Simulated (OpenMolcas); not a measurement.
# Pd⁴⁺ among point charges: CASSCF and CASPT2 levels and susceptibility, part 2 of 2

How does a field of 3 point charges split the states of Pd⁴⁺, and what χT follows?

OpenMolcas 26.06; ANO-RCC-VDZP, DKH2, active space 6 electrons in 5 orbitals (4d), orbitals: per spin and parity. Surroundings: 3 point charges of -2 e arranged as a planar triangle (D3h), 2.05 Å from the ion.

**7. CASPT2: IPEA 0.25, imaginary shift 0.1 (closed shells correlated: 4s 4p)**

Input file a.inp:

```
>>> COPY JOB001 $Project.JobIph
&CASPT2
Multistate=5 1 2 3 4 5
NoMult
Frozen=14
IPEA=0.25
Imaginary=0.1
MaxIter=60
WThr=0.0 0.3 0.05
PrWF=0.5
NoMix
>>> COPY JOB002 $Project.JobIph
&CASPT2
Multistate=45 1 2 3 4 5 6 7 8 9 10 11 12 13 14 15 16 17 18 19 20 21 22
23 24 25 26 27 28 29 30 31 32 33 34 35 36 37 38 39 40 41 42 43 44 45
NoMult
Frozen=14
IPEA=0.25
Imaginary=0.1
MaxIter=60
WThr=0.0 0.3 0.05
PrWF=0.5
NoMix
>>> COPY JOB003 $Project.JobIph
&CASPT2
Multistate=50 1 2 3 4 5 6 7 8 9 10 11 12 13 14 15 16 17 18 19 20 21 22
23 24 25 26 27 28 29 30 31 32 33 34 35 36 37 38 39 40 41 42 43 44 45 46
47 48 49 50
NoMult
Frozen=14
IPEA=0.25
Imaginary=0.1
MaxIter=60
WThr=0.0 0.3 0.05
PrWF=0.5
NoMix
```

Log:

```text
Orbital specifications:
      -----------------------

      Symmetry species                           1
                                                 a
      Frozen orbitals                           14
      Inactive orbitals                          4
      Active orbitals                            5
      Secondary orbitals                        20
      Deleted orbitals                           0
      Number of basis functions                 43
Type of calculation                        SS-CASPT2
      Fock operator                              state-specific
      IPEA shift                                 0.25
      Real shift                                 0.00
      Imaginary shift                            0.10
      The input orbitals will be transformed to quasi-canonical
Reference energy:       -5044.3936528345
      E2 (Non-variational):      -0.2512327024
      Shift correction:          -0.0000983769
      E2 (Variational):          -0.2513310793
      Total energy:           -5044.6449839138
      Residual norm:              0.0000000612
      Reference weight:           0.95455
      Contributions to the CASPT2 correlation energy
      Active & Virtual Only:         -0.0797316813
      One Inactive Excited:          -0.1183051531
      Two Inactive Excited:          -0.0531958679
Reference energy:       -5044.3850492657
      E2 (Non-variational):      -0.2509008556
      Shift correction:          -0.0000983300
      E2 (Variational):          -0.2509991856
      Total energy:           -5044.6360484513
      Residual norm:              0.0000000911
      Reference weight:           0.95464
      Contributions to the CASPT2 correlation energy
      Active & Virtual Only:         -0.0795250739
      One Inactive Excited:          -0.1181501611
      Two Inactive Excited:          -0.0532256206
::    CASPT2 Root  1     Total energy:  -5044.64498391
::    CASPT2 Root  2     Total energy:  -5044.63604845
::    CASPT2 Root  3     Total energy:  -5044.63604846
::    CASPT2 Root  4     Total energy:  -5044.59263946
::    CASPT2 Root  5     Total energy:  -5044.59202701
Orbital specifications:
      -----------------------

      Symmetry species                           1
                                                 a
      Frozen orbitals                           14
      Inactive orbitals                          4
      Active orbitals                            5
      Secondary orbitals                        20
      Deleted orbitals                           0
      Number of basis functions                 43
Type of calculation                        SS-CASPT2
      Fock operator                              state-specific
      IPEA shift                                 0.25
      Real shift                                 0.00
      Imaginary shift                            0.10
      The input orbitals will be transformed to quasi-canonical
Reference energy:       -5044.2949100697
      E2 (Non-variational):      -0.2570362408
      Shift correction:          -0.0001012389
      E2 (Variational):          -0.2571374797
      Total energy:           -5044.5520475495
      Residual norm:              0.0000007893
      Reference weight:           0.95336
      Contributions to the CASPT2 correlation energy
      Active & Virtual Only:         -0.0785883028
      One Inactive Excited:          -0.1275001927
      Two Inactive Excited:          -0.0509477454
Reference energy:       -5044.2948930975
      E2 (Non-variational):      -0.2570401143
      Shift correction:          -0.0001012467
      E2 (Variational):          -0.2571413610
      Total energy:           -5044.5520344585
      Residual norm:              0.0000007880
      Reference weight:           0.95336
      Contributions to the CASPT2 correlation energy
      Active & Virtual Only:         -0.0785872006
      One Inactive Excited:          -0.1275089541
      Two Inactive Excited:          -0.0509439596
::    CASPT2 Root  1     Total energy:  -5044.55204755
::    CASPT2 Root  2     Total energy:  -5044.55203446
::    CASPT2 Root  3     Total energy:  -5044.54957933
::    CASPT2 Root  4     Total energy:  -5044.54963055
::    CASPT2 Root  5     Total energy:  -5044.54585295
::    CASPT2 Root  6     Total energy:  -5044.54592134
::    CASPT2 Root  7     Total energy:  -5044.54385434
::    CASPT2 Root  8     Total energy:  -5044.54385332
::    CASPT2 Root  9     Total energy:  -5044.54510506
::    CASPT2 Root 10     Total energy:  -5044.54510580
::    CASPT2 Root 11     Total energy:  -5044.53857517
::    CASPT2 Root 12     Total energy:  -5044.53857561
::    CASPT2 Root 13     Total energy:  -5044.53915560
::    CASPT2 Root 14     Total energy:  -5044.53696261
::    CASPT2 Root 15     Total energy:  -5044.53697967
::    CASPT2 Root 16     Total energy:  -5044.53394170
::    CASPT2 Root 17     Total energy:  -5044.53071070
::    CASPT2 Root 18     Total energy:  -5044.53071058
::    CASPT2 Root 19     Total energy:  -5044.52345615
::    CASPT2 Root 20     Total energy:  -5044.52500633
::    CASPT2 Root 21     Total energy:  -5044.52494470
::    CASPT2 Root 22     Total energy:  -5044.51358411
::    CASPT2 Root 23     Total energy:  -5044.49896091
::    CASPT2 Root 24     Total energy:  -5044.49896100
::    CASPT2 Root 25     Total energy:  -5044.49227781
::    CASPT2 Root 26     Total energy:  -5044.49226817
::    CASPT2 Root 27     Total energy:  -5044.49200802
::    CASPT2 Root 28     Total energy:  -5044.49203946
::    CASPT2 Root 29     Total energy:  -5044.48851302
::    CASPT2 Root 30     Total energy:  -5044.48851757
Orbital specifications:
      -----------------------

      Symmetry species                           1
                                                 a
      Frozen orbitals                           14
      Inactive orbitals                          4
      Active orbitals                            5
      Secondary orbitals                        20
      Deleted orbitals                           0
      Number of basis functions                 43
Type of calculation                        SS-CASPT2
      Fock operator                              state-specific
      IPEA shift                                 0.25
      Real shift                                 0.00
      Imaginary shift                            0.10
      The input orbitals will be transformed to quasi-canonical
Reference energy:       -5044.2496921149
      E2 (Non-variational):      -0.2575891570
      Shift correction:          -0.0001019868
      E2 (Variational):          -0.2576911438
      Total energy:           -5044.5073832587
      Residual norm:              0.0000006613
      Reference weight:           0.95304
      Contributions to the CASPT2 correlation energy
      Active & Virtual Only:         -0.0750384974
      One Inactive Excited:          -0.1361583639
      Two Inactive Excited:          -0.0463922957
Reference energy:       -5044.2496919138
      E2 (Non-variational):      -0.2578301767
      Shift correction:          -0.0001022960
      E2 (Variational):          -0.2579324726
      Total energy:           -5044.5076243864
      Residual norm:              0.0000006621
      Reference weight:           0.95295
      Contributions to the CASPT2 correlation energy
      Active & Virtual Only:         -0.0750387217
      One Inactive Excited:          -0.1363992141
      Two Inactive Excited:          -0.0463922409
::    CASPT2 Root  1     Total energy:  -5044.50738326
::    CASPT2 Root  2     Total energy:  -5044.50762439
::    CASPT2 Root  3     Total energy:  -5044.50412803
::    CASPT2 Root  4     Total energy:  -5044.49859251
::    CASPT2 Root  5     Total energy:  -5044.49859165
::    CASPT2 Root  6     Total energy:  -5044.50047384
::    CASPT2 Root  7     Total energy:  -5044.50049635
::    CASPT2 Root  8     Total energy:  -5044.49009931
::    CASPT2 Root  9     Total energy:  -5044.49010745
::    CASPT2 Root 10     Total energy:  -5044.49580089
::    CASPT2 Root 11     Total energy:  -5044.49577861
::    CASPT2 Root 12     Total energy:  -5044.48843831
::    CASPT2 Root 13     Total energy:  -5044.48841229
::    CASPT2 Root 14     Total energy:  -5044.48980562
::    CASPT2 Root 15     Total energy:  -5044.48975249
::    CASPT2 Root 16     Total energy:  -5044.47666370
::    CASPT2 Root 17     Total energy:  -5044.47675550
::    CASPT2 Root 18     Total energy:  -5044.47648663
::    CASPT2 Root 19     Total energy:  -5044.47340607
::    CASPT2 Root 20     Total energy:  -5044.47340287
::    CASPT2 Root 21     Total energy:  -5044.48288732
::    CASPT2 Root 22     Total energy:  -5044.48286905
::    CASPT2 Root 23     Total energy:  -5044.47586195
::    CASPT2 Root 24     Total energy:  -5044.46970473
::    CASPT2 Root 25     Total energy:  -5044.46973620
::    CASPT2 Root 26     Total energy:  -5044.45000625
::    CASPT2 Root 27     Total energy:  -5044.45001971
::    CASPT2 Root 28     Total energy:  -5044.45660326
::    CASPT2 Root 29     Total energy:  -5044.45660244
::    CASPT2 Root 30     Total energy:  -5044.42345279
```

This run took 6.7 s in all on 1 thread of AMD EPYC 9R45 (Zen 5), shared host.

SS-CASPT2: lowest energy less the reference's lowest, -0.2513 hartree; reference weights 0.946 to 0.955.

Spin-free states, with their symmetry labels:

```
  state  degeneracy  E (cm-1)  free-ion L (%)
    5A1           1         0         D (100)
     5E           2      1961         D (100)
     5E           2     11555         D (100)
    3A1           1     20397          H (61)
    3A2           1     20400          H (61)
     3E           2     20933          H (41)
     3E           2     21749          H (78)
     3E           2     21921          G (34)
     3E           2     22195         H (100)
    3A2           1     23227          F (47)
     3E           2     23354          H (49)
     3E           2     23706          F (59)
    3A2           1     24371          P (50)
     3E           2     25080          P (69)
    3A2           1     26332          F (97)
    3A1           1     26346          F (97)
    3A1           1     26672          G (81)
    3A2           1     28839          F (43)
singlet           2     30173         I (100)
    1A1           1     30914          G (79)
     1E           2     31714          G (75)
     3E           2     32048          F (36)
     1E           2     32129         I (100)
     1E           2     32744          G (50)
```

With spin-orbit coupling:

```
E (cm-1)  Degeneracy  Label  2S+1                g
       0           1     A1     5                 
     140           2      E     5   0.00 0.00 3.71
     590           2      E     5   0.00 0.00 7.42
    2150           2            5   0.00 0.00 9.94
    3190           2      E     5   0.00 0.00 6.51
    3570           2      E     5   0.00 0.00 2.90
    3710           1     A2     5                 
    4530           1     A1     5                 
    4600           2      E     5   0.00 0.00 5.33
   10600           2      E     5  0.00 0.00 11.92
   11880           1     A1     5                 
   11880           1     A2     5                 
   12850           2      E     5   0.00 0.00 4.03
   13690           2      E     5   0.00 0.00 0.08
   14420           1     A1     5                 
   14500           1     A2     5                 
   19390           2      E     3   0.00 0.00 2.92
   19450           2      E     3   0.00 0.00 0.68
   19630           1     A1     3                 
   20230           1     A2     3                 
   20230           1     A1     3                 
   21110           2      E     3   0.00 0.00 8.75
   21260           1     A2     3                 
   21950           2      E     3  0.00 0.00 11.15
```

Powder χT (cm³ K/mol): 0.10 at 2 K, 0.26 at 5 K, 0.52 at 10 K, 1.04 at 20 K, 2.50 at 50 K, 3.78 at 100 K, 4.23 at 150 K, 4.46 at 200 K, 4.59 at 250 K, 4.68 at 300 K.

**8. The methods side by side**

A. CASSCF
B. SS-CASPT2, IPEA 0.25, imaginary shift 0.1 (closed shells correlated: 4s 4p)

| method | ground state | first state of that spin (cm-1) | first gap with spin-orbit (cm-1) | χT at 300 K |
| --- | --- | --- | --- | --- |
| A | 5A1 | 5E 1888 | 133.3 | 4.72 |
| B | 5A1 | 5E 1961 | 138.7 | 4.68 |

**9. What came out**

This closing draws on all 2 parts.

| quantity | value |
| --- | --- |
| method | SS-CASPT2, IPEA 0.25, imaginary shift 0.1 (closed shells correlated: 4s 4p) |
| spin-free ground state | 5A1, 1-fold in its orbital part |
| first state of the same spin within the active space | 5E at 1960 cm⁻¹ |
| lowest level | 1-fold A1 |
| next level | 138.7 cm⁻¹ |
| χT at 300 K | 4.68 cm³ K/mol |
| effective moment at 300 K | 6.12 μB |

Cost by method:

```
                                              method  time of its own steps  time with the reference
                                           A. CASSCF                   17 s                     17 s
B. SS-CASPT2, IPEA 0.25, imaginary shift 0.1, +4s 4p                  6.7 s                     24 s
```

Times are of one thread on a shared host.

The spin-free ground state (5A1) comes to 100 % from free-ion D terms and keeps the highest spin of the shell. χT at 300 K is 4.68, against 3.01 cm³ K/mol for the spin alone, so orbital moment adds to it. An active space of the d shell alone favours high spin; real ions in strong fields can be low spin. CASPT2 does not keep the components of a term degenerate, and the means are used. The field of point charges can differ much from that of real complexes. With metal d orbitals alone active, the gaps between spin states are rough; where two lie within a few thousand cm-1, their order is open. Point charges carry no covalency, so the field is a model and not that of real ligands.
